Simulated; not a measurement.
# Excited configurations of Cr²⁺

Aim: excitation energies and quantum defects of the outer electron of Cr²⁺, by total-energy differences.

Program: a radial shooting solver on a logarithmic mesh, Libxc functionals. Level of theory: Dirac Kohn-Sham, PBEsol, spin-unpolarised, spherical densities, finite nucleus; open shells are shared between the two j in proportion to 2j + 1. These are calculated values, not measurements, unless marked.

## 1. What is computed

```
element            : chromium (Z = 24)
charge             : +2
electrons          : 22
configuration      : [Ar] 3d4
nuclear rms radius : 3.6452 fm
```

Outer shells as boxes (Hund's rule):

Cr²⁺
```
[Ar] core
3d [↑ ][↑ ][↑ ][↑ ][  ]
```

## 2. Ground configuration: [Ar] 3d4

Input:

```text
Z 24
configuration [Ar] 3d4
relativity Dirac
functional pbe_sol,pbe_sol
spin unpolarised
j_filling average
nucleus finite rms 3.6452 fm
c 137.035999084
```

## 3. The ion: [Ar] 3d3

Changes since step 2:

```diff
@@ -1,3 +1,3 @@
 Z 24
-configuration [Ar] 3d4
+configuration [Ar] 3d3
 relativity Dirac
```

## 4. Outer electron in 4s: [Ar] 3d3 4s1

Changes since step 3:

```diff
@@ -1,3 +1,3 @@
 Z 24
-configuration [Ar] 3d3
+configuration [Ar] 3d3 4s1
 relativity Dirac
```

## 5. Outer electron in 5s: [Ar] 3d3 5s1

Changes since step 4:

```diff
@@ -1,3 +1,3 @@
 Z 24
-configuration [Ar] 3d3 4s1
+configuration [Ar] 3d3 5s1
 relativity Dirac
```

## 6. Outer electron in 5p: [Ar] 3d3 5p1

Changes since step 5:

```diff
@@ -1,3 +1,3 @@
 Z 24
-configuration [Ar] 3d3 5s1
+configuration [Ar] 3d3 5p1
 relativity Dirac
```

## 7. Outer electron in 5d: [Ar] 3d3 5d1

Changes since step 6:

```diff
@@ -1,3 +1,3 @@
 Z 24
-configuration [Ar] 3d3 5p1
+configuration [Ar] 3d3 5d1
 relativity Dirac
```

## 8. Outer electron in 5f: [Ar] 3d3 5f1

Changes since step 7:

```diff
@@ -1,3 +1,3 @@
 Z 24
-configuration [Ar] 3d3 5d1
+configuration [Ar] 3d3 5f1
 relativity Dirac
```

## 9. Outer electron in 6f: [Ar] 3d3 6f1

Changes since step 8:

```diff
@@ -1,3 +1,3 @@
 Z 24
-configuration [Ar] 3d3 5f1
+configuration [Ar] 3d3 6f1
 relativity Dirac
```

## 10. Outer electron in 7s: [Ar] 3d3 7s1

Changes since step 9:

```diff
@@ -1,3 +1,3 @@
 Z 24
-configuration [Ar] 3d3 6f1
+configuration [Ar] 3d3 7s1
 relativity Dirac
```

## 11. Outer electron in 7f: [Ar] 3d3 7f1

Changes since step 10:

```diff
@@ -1,3 +1,3 @@
 Z 24
-configuration [Ar] 3d3 7s1
+configuration [Ar] 3d3 7f1
 relativity Dirac
```

Q: Predict the outcome of this session. Wanted: for each run, outer orbital; excitation; binding; n*; quantum defect; <r>.

As calculated:

| outer orbital | excitation (eV) | binding (eV) | n* | quantum defect | <r> (bohr) |
| --- | --- | --- | --- | --- | --- |
| 4s | 6.019 | 24.685 | 2.227 | 1.773 | 2.576 |
| 5s | 18.897 | 11.808 | 3.220 | 1.780 | 5.306 |
| 5p | 20.799 | 9.905 | 3.516 | 1.484 | 6.035 |
| 5d | 23.592 | 7.113 | 4.149 | 0.851 | 7.830 |
| 5f | 25.558 | 5.147 | 4.878 | 0.122 | 10.05 |
| 6f | 27.058 | 3.647 | 5.795 | 0.205 | 15.19 |
| 7s | 26.087 | 4.618 | 5.149 | 1.851 | 13.58 |
| 7f | 27.998 | 2.707 | 6.726 | 0.274 | 21.28 |

Binding is E(ion) − E, and n* = 3/√(2·binding) in atomic units. The Δ-SCF energy to the ion that was run is 30.705 eV (NIST's first ionisation energy, to the ion's ground state: 30.96 eV, measured). Mean quantum defects: s 1.80, p 1.48, d 0.85, f 0.20. They fall with l, since high-l orbitals stay out of the core. Self-interaction in the functional shifts them, so they are the method's values and not measured ones. Spin polarisation and multiplet splitting are left out, so open shells lie too high by an amount that depends on their filling.

**Sources of the measured values.**

From NIST: ionisation energy of Cr²⁺ 30.959 ± 0.025 eV.

Time and hardware: 10 timed runs behind this took 0.08 to 0.13 s of wall time each (median 0.1 s), on one thread (processor not recorded).
